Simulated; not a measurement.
# C3H6 + CF3 radical: a complex and its separated parts

The complex below is one end of an elementary step. How strongly is it bound against its free parts?

Program: an electronic-structure code, Gaussian basis. Level of theory: PBE0-D4/def2-TZVP structures, single points in def2-TZVPP, no counterpoise correction. These are calculated values, not measurements.

Levels: SPW92, PBE-D4, BLYP-D4, r2SCAN-D4, B97M-V, PBE0-D4, B3LYP-D4, r2SCAN0-D4, BHLYP-D4, CAM-B3LYP-D4, wB97X-V, wB97M-V, B2PLYP, PBE-QIDH, RPA on PBE, Hartree-Fock, MP2, CCSD, CCSD(T).

Cores are frozen in the correlated methods. Orbitals are unrestricted. B3LYP uses VWN-RPA correlation. B2PLYP carries no dispersion term here.

11 further runs of the same task are left out: 11 set aside as unsound or not needed.

## (1) Starting geometry

The complex: 13 atoms, charge 0, spin multiplicity 2.

Atoms are counted from 1 here; the program's logs count them from 0.

Bond lengths: C1–C2 1.489 Å, C1–C3 1.326 Å, C1–H8 1.089 Å, C2–H9 1.091 Å, C2–H10 1.095 Å, C2–H11 1.095 Å, C3–H12 1.084 Å, C3–H13 1.086 Å, C4–F5 1.312 Å, C4–F6 1.314 Å, C4–F7 1.316 Å. Angles: C2–C1–C3 125.1°, C2–C1–H8 116.2°, C3–C1–H8 118.7°, C1–C2–H9 111.5°, C1–C2–H10 111.1°, C1–C2–H11 110.9°, H9–C2–H10 108.3°, H9–C2–H11 108.4°, H10–C2–H11 106.5°, C1–C3–H12 121.6°, C1–C3–H13 121.4°, H12–C3–H13 117.0°, F5–C4–F6 111.3°, F5–C4–F7 111.2°, F6–C4–F7 111.1°.

Geometry (Å):

```xyz
13
charge 0, multiplicity 2
C    -0.8959   -0.8539    0.1971
C    -0.0472   -0.9174    1.4195
C    -0.4940   -1.1658   -1.0276
C     0.6548    2.0498   -0.6479
F     0.4241    2.1154   -1.9380
F     1.7937    1.4451   -0.3966
F     0.6221    3.2445   -0.0974
H    -1.9236   -0.5256    0.3420
H     0.9690   -1.2393    1.1850
H     0.0066    0.0585    1.9125
H    -0.4689   -1.6127    2.1522
H    -1.1621   -1.1000   -1.8783
H     0.5213   -1.4985   -1.2222
```

Its parts: C3H6 holds atoms 1, 2, 3, 8, 9, 10, 11, 12, 13; CF3 radical holds atoms 4, 5, 6, 7. Each part counts its atoms afresh in its own runs.

## (2) Relaxing C3H6 alone

File relax-a/in.yaml:

```yaml
crystal:
  periodic: [false, false, false]
  atoms:
    - {symbol: C, position_ang: [-0.895877, -0.853940, 0.197088]}
    - {symbol: C, position_ang: [-0.047183, -0.917440, 1.419451]}
    - {symbol: C, position_ang: [-0.493966, -1.165827, -1.027642]}
    - {symbol: H, position_ang: [-1.923612, -0.525604, 0.342020]}
    - {symbol: H, position_ang: [0.969008, -1.239310, 1.184967]}
    - {symbol: H, position_ang: [0.006597, 0.058499, 1.912510]}
    - {symbol: H, position_ang: [-0.468896, -1.612739, 2.152196]}
    - {symbol: H, position_ang: [-1.162055, -1.100049, -1.878348]}
    - {symbol: H, position_ang: [0.521278, -1.498499, -1.222180]}
basis:
  gaussian: {orbitals: def2-TZVP}
hamiltonian: {xc: pbe0, dispersion: d4}
relax: {f_tol: 0.005, max_steps: 200}
```

The command line of these runs was not kept.

The program printed, shortened:

```text
Functional definition: PBE0
  name "PBE0"
  cite "Adamo & Barone, J. Chem. Phys. 110, 6158 (1999) doi:10.1063/1.478522"
  cite "Perdew, Burke & Ernzerhof, Phys. Rev. Lett. 77, 3865 (1996) doi:10.1103/PhysRevLett.77.3865"
  parent pbe
[...]
804 factors; their error is unknown
[...]
mean field -3205.40365633 eV, -117.7964116694 hartree, gradient 3.5e-5 eV, S^2 0.000000; 0 other end points of the search recorded, 0 dependent functions left out
[...]
reference -3205.40368357 eV, -117.7964126704 hartree; 12, 12 occupied and 117, 117 virtual orbitals, 804 factors
relax step   1: F+E_penalty+E_count = -3205.49747780 eV  Δ(F+E_penalty+E_count) = +0.000e0 eV  max|allowed force component| = 4.899e-2 eV/Å  Δτ_max = 0.0000 Å  (25 SCF iters, accepted)
[...]
relax step   5: F+E_penalty+E_count = -3205.49756811 eV  Δ(F+E_penalty+E_count) = -4.839e-6 eV  max|allowed force component| = 5.056e-3 eV/Å  Δτ_max = 0.0014 Å  (31 SCF iters, accepted)
[...]
relax step   6: F+E_penalty+E_count = -3205.49757034 eV  Δ(F+E_penalty+E_count) = -2.234e-6 eV  max|allowed force component| = 2.637e-3 eV/Å  Δτ_max = 0.0017 Å  (31 SCF iters, accepted)
804 factors; their error is unknown
[...]
mean field -3205.40374297 eV, -117.7964148536 hartree, gradient 6.5e-6 eV, S^2 0.000000; 1 other end points of the search recorded, 0 dependent functions left out
[...]
reference -3205.40377022 eV, -117.7964158547 hartree; 12, 12 occupied and 117, 117 virtual orbitals, 804 factors
Total energy: -3205.49759759 eV, -117.7998639469 hartree
Atom 0 at    -0.897157    -0.857380     0.197340 Å, force     0.002261    -0.000468    -0.002104 eV/Å
Atom 1 at    -0.047900    -0.918280     1.419746 Å, force    -0.000174    -0.000338    -0.001376 eV/Å
Atom 2 at    -0.493135    -1.162819    -1.027556 Å, force    -0.001872    -0.001262     0.002637 eV/Å
Atom 3 at    -1.926461    -0.534502     0.343389 Å, force     0.000267    -0.000148    -0.000539 eV/Å
Atom 4 at     0.965628    -1.249774     1.185946 Å, force    -0.000703     0.000034     0.000051 eV/Å
Atom 5 at     0.014037     0.061475     1.903917 Å, force     0.000004     0.000649     0.000232 eV/Å
Atom 6 at    -0.472390    -1.605295     2.158683 Å, force     0.000120    -0.000227     0.000320 eV/Å
Atom 7 at    -1.161129    -1.098413    -1.878519 Å, force    -0.000059     0.000974     0.000257 eV/Å
Atom 8 at     0.523801    -1.489921    -1.222885 Å, force     0.000156     0.000786     0.000521 eV/Å
Dipole moment:     0.001888     0.012518     0.086138 e Å
```

It took 11 s on 1 × a share of an NVIDIA H100 with 3 threads, shared host; peak host memory 0.82 GiB.

The steps of the relaxation:

```tsv
step	energy from step 1 (eV)	largest force component (eV/Å)
1	0.0000	0.0490
2	-0.0001	0.0140
3	-0.0001	0.0193
4	-0.0001	0.0139
5	-0.0001	0.0051
6	-0.0001	0.0026
```

Distances of close pairs at the start and the end, largest changes first:

```tsv
bond	before (Å)	after (Å)	change (Å)
C1–C3	1.326	1.325	-0.001
C2–H5	1.091	1.092	+0.000
C1–C2	1.489	1.490	+0.000
C2–H6	1.095	1.095	-0.000
C3–H8	1.084	1.084	+0.000
C3–H9	1.086	1.086	+0.000
C2–H7	1.095	1.095	+0.000
C1–H4	1.089	1.089	-0.000
```

## (3) Relaxing CF3 radical alone

File relax-b/in.yaml:

```yaml
crystal:
  periodic: [false, false, false]
  atoms:
    - {symbol: C, position_ang: [0.654752, 2.049778, -0.647914]}
    - {symbol: F, position_ang: [0.424077, 2.115424, -1.938040]}
    - {symbol: F, position_ang: [1.793672, 1.445065, -0.396614]}
    - {symbol: F, position_ang: [0.622103, 3.244541, -0.097394]}
basis:
  gaussian: {orbitals: def2-TZVP}
magnetization: {spin_polarized: true, initial_magnetization: 1}
hamiltonian: {xc: pbe0, dispersion: d4}
relax: {f_tol: 0.005, max_steps: 200}
```

The program printed, shortened:

```text
[... 5 set-up lines as earlier in the session ...]
[...]
648 factors; their error is unknown
[...]
mean field -9180.92801999 eV, -337.3928816782 hartree, gradient 2.8e-5 eV, S^2 0.751872; 0 other end points of the search recorded, 0 dependent functions left out
[...]
reference -9180.92803451 eV, -337.3928822118 hartree; 17, 16 occupied and 107, 108 virtual orbitals, 648 factors
relax step   1: F+E_penalty+E_count = -9180.95846810 eV  Δ(F+E_penalty+E_count) = +0.000e0 eV  max|allowed force component| = 1.643e-1 eV/Å  Δτ_max = 0.0000 Å  (27 SCF iters, accepted)
[...]
relax step   4: F+E_penalty+E_count = -9180.95899605 eV  Δ(F+E_penalty+E_count) = +4.667e-5 eV  max|allowed force component| = 2.776e-2 eV/Å  Δτ_max = 0.0015 Å  (33 SCF iters, rejected (line search))
[...]
relax step   5: F+E_penalty+E_count = -9180.95905178 eV  Δ(F+E_penalty+E_count) = -9.050e-6 eV  max|allowed force component| = 3.545e-3 eV/Å  Δτ_max = 0.0004 Å  (34 SCF iters, accepted)
648 factors; their error is unknown
[...]
mean field -9180.92860462 eV, -337.3929031627 hartree, gradient 1.1e-5 eV, S^2 0.751867; 1 other end points of the search recorded, 0 dependent functions left out
[...]
reference -9180.92861914 eV, -337.3929036963 hartree; 17, 16 occupied and 107, 108 virtual orbitals, 648 factors
Total energy: -9180.95906630 eV, -337.3940226088 hartree
Atom 0 at     0.657695     2.052759    -0.648208 Å, force     0.002471     0.000561    -0.001957 eV/Å
Atom 1 at     0.423033     2.114682    -1.938379 Å, force     0.001865    -0.001860     0.003545 eV/Å
Atom 2 at     1.793046     1.443817    -0.396254 Å, force    -0.001750    -0.001951    -0.002984 eV/Å
Atom 3 at     0.620829     3.243550    -0.097120 Å, force    -0.002586     0.003251     0.001397 eV/Å
Dipole moment:    -0.037682    -0.028042     0.021265 e Å
```

Wall time 6 s (1 × a share of an NVIDIA H100 with 3 threads, shared host); peak host memory 0.83 GiB.

Step by step:

```tsv
step	energy from step 1 (eV)	largest force component (eV/Å)
1	0.0000	0.1643
2	-0.0005	0.0592
3	-0.0006	0.0259
4	-0.0005	0.0278
5	-0.0006	0.0035
```

Close pairs (by a distance rule), those that changed most:

```tsv
bond	before (Å)	after (Å)	change (Å)
C1–F4	1.316	1.313	-0.003
C1–F3	1.314	1.313	-0.001
C1–F2	1.312	1.313	+0.001
```

## (4) wB97M-V/def2-TZVPP

File parta/in.yaml:

```yaml
crystal:
  periodic: [false, false, false]
  atoms:
    - {symbol: C, position_ang: [-0.897157, -0.857380, 0.197340]}
    - {symbol: C, position_ang: [-0.047900, -0.918280, 1.419746]}
    - {symbol: C, position_ang: [-0.493135, -1.162819, -1.027556]}
    - {symbol: H, position_ang: [-1.926461, -0.534502, 0.343389]}
    - {symbol: H, position_ang: [0.965628, -1.249774, 1.185946]}
    - {symbol: H, position_ang: [0.014037, 0.061475, 1.903917]}
    - {symbol: H, position_ang: [-0.472390, -1.605295, 2.158683]}
    - {symbol: H, position_ang: [-1.161129, -1.098413, -1.878519]}
    - {symbol: H, position_ang: [0.523801, -1.489921, -1.222885]}
basis:
  gaussian: {orbitals: def2-TZVPP}
hamiltonian: {xc: {name: wB97M-V}}
```

File partb/in.yaml:

```yaml
crystal:
  periodic: [false, false, false]
  atoms:
    - {symbol: C, position_ang: [0.657695, 2.052759, -0.648208]}
    - {symbol: F, position_ang: [0.423033, 2.114682, -1.938379]}
    - {symbol: F, position_ang: [1.793046, 1.443817, -0.396254]}
    - {symbol: F, position_ang: [0.620829, 3.243550, -0.097120]}
basis:
  gaussian: {orbitals: def2-TZVPP}
magnetization: {spin_polarized: true, initial_magnetization: 1}
hamiltonian: {xc: {name: wB97M-V}}
```

Log of parta, shortened:

```text
Functional definition: wB97M-V
  name "wB97M-V"
  cite "Mardirossian & Head-Gordon, J. Chem. Phys. 144, 214110 (2016) doi:10.1063/1.4952647"
  cite "Becke, J. Chem. Phys. 107, 8554 (1997) doi:10.1063/1.475007"
  cite "Vydrov & Van Voorhis, J. Chem. Phys. 133, 244103 (2010) doi:10.1063/1.3521275"
  # Of w^i u^j: cxij and so on, Table III.
[...]
  gx(w, u) = 1 - cx + cx01*u + cx10*w
  gss(w, u) = css00 + css04*u^4 + css10*w + css20*w^2 + css43*w^4*u^3
  gos(w, u) = cos00 + cos10*w + (cos20 + cos21*u)*w^2 + (cos60 + cos61*u)*w^6
[...]
      + integral(e_c_pw_mod_opposite_spin*gos(b97_w_opposite, b97_u_opposite)) + vv10(b, c)
894 factors; their error is unknown
243 factors; integrals over basis functions are off by at most 1.1e-5 eV
[...]
mean field -3207.61757255 eV, -117.8777715901 hartree, gradient 3.2e-5 eV, S^2 0.000000; 0 other end points of the search recorded, 0 dependent functions left out
reference -3207.61761482 eV, -117.8777731432 hartree; 12, 12 occupied and 165, 165 virtual orbitals, 894 factors
Total energy: -3207.61761482 eV, -117.8777731432 hartree
```

partb printed, shortened:

```text
[... 5 set-up lines as earlier in the session ...]
  # Of w^i u^j: cxij and so on, Table III.
[...]
  gx(w, u) = 1 - cx + cx01*u + cx10*w
  gss(w, u) = css00 + css04*u^4 + css10*w + css20*w^2 + css43*w^4*u^3
  gos(w, u) = cos00 + cos10*w + (cos20 + cos21*u)*w^2 + (cos60 + cos61*u)*w^6
[...]
      + integral(e_c_pw_mod_opposite_spin*gos(b97_w_opposite, b97_u_opposite)) + vv10(b, c)
648 factors; their error is unknown
120 factors; integrals over basis functions are off by at most 3.7e-6 eV
[...]
mean field -9187.51728922 eV, -337.6350328561 hartree, gradient 3.4e-5 eV, S^2 0.751549; 0 other end points of the search recorded, 0 dependent functions left out
reference -9187.51731163 eV, -337.6350336796 hartree; 17, 16 occupied and 107, 108 virtual orbitals, 648 factors
Total energy: -9187.51731163 eV, -337.6350336796 hartree
```

Wall times: 3.1 s (parta), 3 s (partb) on 1 × a share of an NVIDIA H100 with 3 threads, shared host; peak memory 0.84 GiB.

(Part 1 of 2 ends here.)
